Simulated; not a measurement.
# H₂Br+ (singlet): one geometry, many settings at distance Br1–H2 = 1.282 Å

Aim: run H₂Br+ (singlet) at one geometry under a spread of methods and options, and see what each costs and gives.

The runs use an electronic-structure code, Gaussian basis; the settings change from run to run.

24 further runs of the same task are left out: 21 that didn't finish, 3 set aside as unsound or not needed. Runs told in other sessions of the task aren't counted.

## Step 1: The system

The geometry derives from a PBE0/def2-TZVP stationary point (not a proven minimum). One bond is set to the value named and the two fragments are kept rigid. No spin-orbit coupling is included. The filled d shell of Br may be among the frozen orbitals whatever the setting's name suggests.

3 atoms, charge 1, spin multiplicity 1.

Atoms are counted from 1 here; the program's logs count them from 0.

Bond lengths: Br1–H2 1.282 Å, Br1–H3 1.447 Å. Angles: H2–Br1–H3 92.5°.

## Step 2: BCCD on RHF/6-31G

in.yaml

```yaml
crystal:
  periodic: [false, false, false]
  atoms:
    - {symbol: Br, position_ang: [0.000000, -0.023212, -0.001469]}
    - {symbol: H, position_ang: [0.000000, 0.862936, -0.927896]}
    - {symbol: H, position_ang: [0.000000, 0.977163, 1.044378]}
basis:
  gaussian: {orbitals: 6-31G}
total_charge: 1
magnetization: {spin_polarized: false}
correlation: {method: bccd, electrons: valence}
output: {forces: true}
```

Launch:

```sh
$ dft run in.yaml --threads 1 --pin off --events-out ev --progress --plain --max-ram 2393MiB
```

What it wrote:

```text
Functional definition: HF
  name "HF"
  cite "Fock, Z. Phys. 61, 126 (1930) doi:10.1007/BF01340294"
  parent pbe
  exchange = exact_x
  correlation = 0
323 factors; integrals over basis functions are off by at most 6.6e-4 eV
mean field evaluation 1: about -70008.8341 eV, gradient 1.6e1 eV
mean field evaluation 2: about -70008.8374 eV, gradient 1.6e1 eV
mean field evaluation 4: about -70009.6489 eV, gradient 1.2e0 eV
mean field evaluation 8: about -70009.6518 eV, gradient 1.7e-4 eV
mean field evaluation 16: about -70009.6518 eV, gradient 2.8e-6 eV
mean field -70009.65184627 eV, -2572.8072511038 hartree, gradient 2.8e-6 eV, S^2 0.000000; 0 other end points of the search recorded, 0 dependent functions left out
9 core orbitals not correlated: weight in the atoms' cores, before any rotation towards them, 1.000 or more for the frozen orbitals, at most 0.000 for the correlated occupied ones
reference -70009.65184627 eV, -2572.8072511038 hartree; 9, 9 occupied and 15, 15 virtual orbitals, 323 factors
second order -5.10529616 eV of doubles, -0.00000000 eV of singles
cycle   1  -5.08506593 eV  change    2.0e-2 eV  update   4.1e-2
cycle   2  -5.23833148 eV  change   -1.5e-1 eV  update   1.4e-2
cycle   3  -5.23615469 eV  change    2.2e-3 eV  update   3.8e-3
cycle   4  -5.23412478 eV  change    2.0e-3 eV  update   9.9e-4
cycle   5  -5.23536238 eV  change   -1.2e-3 eV  update   2.3e-4
cycle   6  -5.23508882 eV  change    2.7e-4 eV  update   6.3e-5
cycle   7  -5.23508902 eV  change   -2.0e-7 eV  update   9.2e-6
cycle   8  -5.23508995 eV  change   -9.3e-7 eV  update   1.7e-6
the calculation of the forces begins
Total energy: -70014.88693622 eV, -2572.9996371110 hartree
Atom 0 at     0.000000    -0.023212    -0.001469 Å, force    -0.000000    -4.201346     4.196966 eV/Å
Atom 1 at     0.000000     0.862936    -0.927896 Å, force     0.000000     4.089632    -4.610403 eV/Å
Atom 2 at     0.000000     0.977163     1.044378 Å, force     0.000000     0.111714     0.413437 eV/Å
Dipole moment:     0.000000     0.487761     0.021348 e Å
```

It took 0.48 s on 1 thread of AMD EPYC 9B14, shared host.

From the report: correlation -5.2351 eV; largest double amplitude 0.06.

## Step 3: BCCD on RHF/aug-cc-pVDZ

Edit in.yaml of step 2 so:

```diff
@@ -7,6 +7,5 @@
 basis:
-  gaussian: {orbitals: 6-31G}
+  gaussian: {orbitals: aug-cc-pVDZ}
 total_charge: 1
 magnetization: {spin_polarized: false}
-correlation: {method: bccd, electrons: valence}
-output: {forces: true}
+correlation: {method: bccd, electrons: outside_noble_gas}
```

The command is unchanged.

What it wrote:

```text
Functional definition: HF
  name "HF"
  cite "Fock, Z. Phys. 61, 126 (1930) doi:10.1007/BF01340294"
  parent pbe
  exchange = exact_x
  correlation = 0
561 factors; integrals over basis functions are off by at most 1.0e-3 eV
mean field evaluation 1: about -70019.0655 eV, gradient 1.5e1 eV
mean field evaluation 2: about -70019.0655 eV, gradient 1.5e1 eV
mean field evaluation 4: about -70019.8010 eV, gradient 1.2e0 eV
mean field evaluation 8: about -70019.8121 eV, gradient 2.7e-4 eV
mean field evaluation 16: about -70019.8121 eV, gradient 5.4e-7 eV
mean field -70019.81206269 eV, -2573.1806321707 hartree, gradient 5.4e-7 eV, S^2 0.000000; 0 other end points of the search recorded, 0 dependent functions left out
14 core orbitals not correlated: weight in the atoms' cores, before any rotation towards them, 1.000 or more for the frozen orbitals, at most 0.000 for the correlated occupied ones
reference -70019.81206269 eV, -2573.1806321707 hartree; 4, 4 occupied and 36, 36 virtual orbitals, 561 factors
second order -3.68556868 eV of doubles, -0.00000000 eV of singles
cycle   1  -4.09592710 eV  change   -4.1e-1 eV  update   4.1e-2
cycle   2  -4.21304204 eV  change   -1.2e-1 eV  update   1.3e-2
cycle   3  -4.21818967 eV  change   -5.1e-3 eV  update   2.9e-3
cycle   4  -4.21776000 eV  change    4.3e-4 eV  update   7.9e-4
cycle   5  -4.21754929 eV  change    2.1e-4 eV  update   2.2e-4
cycle   6  -4.21750863 eV  change    4.1e-5 eV  update   6.6e-5
cycle   7  -4.21751311 eV  change   -4.5e-6 eV  update   1.6e-5
cycle   8  -4.21751300 eV  change    1.1e-7 eV  update   3.4e-6
Total energy: -70024.02957569 eV, -2573.3356229146 hartree
```

Run time: 0.6 s. Hardware: 1 thread of AMD EPYC 9B14, shared host.

From the report: correlation -4.2175 eV; largest double amplitude 0.05.

## Step 4: HF/6-31G

Edit in.yaml of step 3 so:

```diff
@@ -7,5 +7,6 @@
 basis:
-  gaussian: {orbitals: aug-cc-pVDZ}
+  gaussian: {orbitals: 6-31G}
 total_charge: 1
 magnetization: {spin_polarized: false}
-correlation: {method: bccd, electrons: outside_noble_gas}
+hamiltonian: {xc: hf}
+output: {orbitals: {seedname: orbitals}}
```

Same command.

What it wrote:

```text
Functional definition: HF
  name "HF"
  cite "Fock, Z. Phys. 61, 126 (1930) doi:10.1007/BF01340294"
  parent pbe
  exchange = exact_x
  correlation = 0
323 factors; integrals over basis functions are off by at most 6.6e-4 eV
mean field evaluation 1: about -70008.8341 eV, gradient 1.6e1 eV
mean field evaluation 2: about -70008.8374 eV, gradient 1.6e1 eV
mean field evaluation 4: about -70009.6489 eV, gradient 1.2e0 eV
mean field evaluation 8: about -70009.6518 eV, gradient 1.7e-4 eV
mean field -70009.65184627 eV, -2572.8072511038 hartree, gradient 1.1e-5 eV, S^2 0.000000; 0 other end points of the search recorded, 0 dependent functions left out
reference -70009.65184627 eV, -2572.8072511038 hartree; 18, 18 occupied and 15, 15 virtual orbitals, 323 factors
Total energy: -70009.65184627 eV, -2572.8072511038 hartree
```

Run time: 0.18 s. Hardware: 1 thread of AMD EPYC 9B14, shared host.

## Step 5: NEVPT4(SD)(10,6)/6-31G

Edit in.yaml of step 4 so:

```diff
@@ -9,4 +9,2 @@
 total_charge: 1
-magnetization: {spin_polarized: false}
-hamiltonian: {xc: hf}
-output: {orbitals: {seedname: orbitals}}
+correlation: {method: fic_nevpt4_sd, electrons: valence, active_space: {window: {electrons: 10, orbitals: 6}}}
```

Same command.

What it wrote:

```text
Functional definition: HF
  name "HF"
  cite "Fock, Z. Phys. 61, 126 (1930) doi:10.1007/BF01340294"
  parent pbe
  exchange = exact_x
  correlation = 0
323 factors; integrals over basis functions are off by at most 6.6e-4 eV
mean field evaluation 1: about -70008.8341 eV, gradient 1.6e1 eV
mean field evaluation 2: about -70008.8374 eV, gradient 1.6e1 eV
mean field evaluation 4: about -70009.6489 eV, gradient 1.2e0 eV
mean field evaluation 8: about -70009.6518 eV, gradient 1.7e-4 eV
mean field -70009.65184627 eV, -2572.8072511038 hartree, gradient 2.8e-6 eV, S^2 0.000000; 0 other end points of the search recorded, 0 dependent functions left out
reference -70009.65184627 eV, -2572.8072511038 hartree; 18, 18 occupied and 15, 15 virtual orbitals, 323 factors
state -70010.19629161 eV, -2572.8272591012 hartree
state -70010.19629161 eV, -2572.8272591012 hartree; corrected -70014.82374619 eV, -2572.9973149206 hartree
WARN: 2 active orbitals are nearly empty or full. The corrections depend on them more than the energy does, and are more stable in an active space without them
Total energy: -70014.82374619 eV, -2572.9973149206 hartree
```

Run time: 0.81 s. Hardware: 1 thread of AMD EPYC 9B14, shared host.

From the report: 26 determinants; active occupations 2.00, 2.00, 2.00, 2.00, 1.97, 0.03. The report marks this result as in doubt.

## Step 6: HF/6-31G

Edit in.yaml of step 5 so:

```diff
@@ -9,2 +9,5 @@
 total_charge: 1
-correlation: {method: fic_nevpt4_sd, electrons: valence, active_space: {window: {electrons: 10, orbitals: 6}}}
+magnetization: {spin_polarized: true, initial_magnetization: 0}
+hamiltonian: {xc: hf}
+scf: {lower_state_search: off}
+output: {orbitals: {seedname: orbitals}}
```

The command is unchanged.

What it wrote:

```text
Functional definition: HF
  name "HF"
  cite "Fock, Z. Phys. 61, 126 (1930) doi:10.1007/BF01340294"
  parent pbe
  exchange = exact_x
  correlation = 0
these checks for a lower state are left out or cut short: stability, starts, cluster_reference, orbital_swaps, neighbouring_geometries, increment
323 factors; integrals over basis functions are off by at most 6.6e-4 eV
mean field evaluation 1: about -70008.8341 eV, gradient 1.2e1 eV
mean field evaluation 2: about -70008.8374 eV, gradient 1.2e1 eV
mean field evaluation 4: about -70009.6487 eV, gradient 8.6e-1 eV
mean field evaluation 8: about -70009.6518 eV, gradient 1.4e-4 eV
mean field -70009.65184627 eV, -2572.8072511038 hartree, gradient 2.3e-6 eV, S^2 0.000000; 0 other end points of the search recorded, 0 dependent functions left out
reference -70009.65184627 eV, -2572.8072511038 hartree; 18, 18 occupied and 15, 15 virtual orbitals, 323 factors
Total energy: -70009.65184627 eV, -2572.8072511038 hartree
Checks for a lower state left out: stability, starts, cluster_reference, orbital_swaps, neighbouring_geometries, increment
```

It took 0.18 s on 1 thread of AMD EPYC 9B14, shared host.

From the report: ⟨S²⟩ of the determinant 0.000 (pure singlet: 0.00).

## Step 7: CCSDT(Q) on UHF/6-31G

Edit in.yaml of step 6 so:

```diff
@@ -10,4 +10,3 @@
 magnetization: {spin_polarized: true, initial_magnetization: 0}
-hamiltonian: {xc: hf}
+correlation: {method: ccsdt_q, electrons: outside_noble_gas}
 scf: {lower_state_search: off}
-output: {orbitals: {seedname: orbitals}}
```

Launched as before.

What it wrote:

```text
Functional definition: HF
  name "HF"
  cite "Fock, Z. Phys. 61, 126 (1930) doi:10.1007/BF01340294"
  parent pbe
  exchange = exact_x
  correlation = 0
these checks for a lower state are left out or cut short: stability, starts, cluster_reference, orbital_swaps, neighbouring_geometries, increment
522 factors; integrals over basis functions are off by at most 6.9e-8 eV
mean field evaluation 1: about -70008.8335 eV, gradient 1.2e1 eV
mean field evaluation 2: about -70008.8372 eV, gradient 1.2e1 eV
mean field evaluation 4: about -70009.6494 eV, gradient 8.6e-1 eV
mean field evaluation 8: about -70009.6520 eV, gradient 2.1e-4 eV
mean field -70009.65204392 eV, -2572.8072583676 hartree, gradient 2.8e-6 eV, S^2 0.000000; 0 other end points of the search recorded, 0 dependent functions left out
14 core orbitals not correlated: weight in the atoms' cores, before any rotation towards them, 0.999 or more for the frozen orbitals, at most 0.000 for the correlated occupied ones
reference -70009.65204392 eV, -2572.8072583676 hartree; 4, 4 occupied and 15, 15 virtual orbitals, 522 factors
second order -1.43248590 eV of doubles, -0.00000000 eV of singles
cycle   1  -1.69197329 eV  change   -2.6e-1 eV  update   4.0e-2
cycle   2  -1.82312621 eV  change   -1.3e-1 eV  update   1.5e-2
cycle   3  -1.82688279 eV  change   -3.8e-3 eV  update   2.4e-3
cycle   4  -1.82668478 eV  change    2.0e-4 eV  update   6.7e-4
cycle   5  -1.82663751 eV  change    4.7e-5 eV  update   1.8e-4
cycle   6  -1.82660996 eV  change    2.8e-5 eV  update   3.1e-5
cycle   7  -1.82662320 eV  change   -1.3e-5 eV  update   7.4e-6
cycle   8  -1.82662429 eV  change   -1.1e-6 eV  update   1.7e-6
cycle   9  -1.82662312 eV  change    1.2e-6 eV  update   4.3e-7
cycle  10  -1.82662317 eV  change   -4.8e-8 eV  update   1.1e-7
perturbative correction -0.00016748 eV, -0.0000061546 hartree
Total energy: -70011.47883457 eV, -2572.8743916856 hartree
Checks for a lower state left out: stability, starts, cluster_reference, orbital_swaps, neighbouring_geometries, increment
```

Wall time 2 s (1 thread of AMD EPYC 9B14, shared host).

From the report: ⟨S²⟩ of the determinant 0.000 (pure singlet: 0.00); correlation -1.8268 eV; T1 0.007; largest double amplitude 0.06.

[end of part 1 of 2]
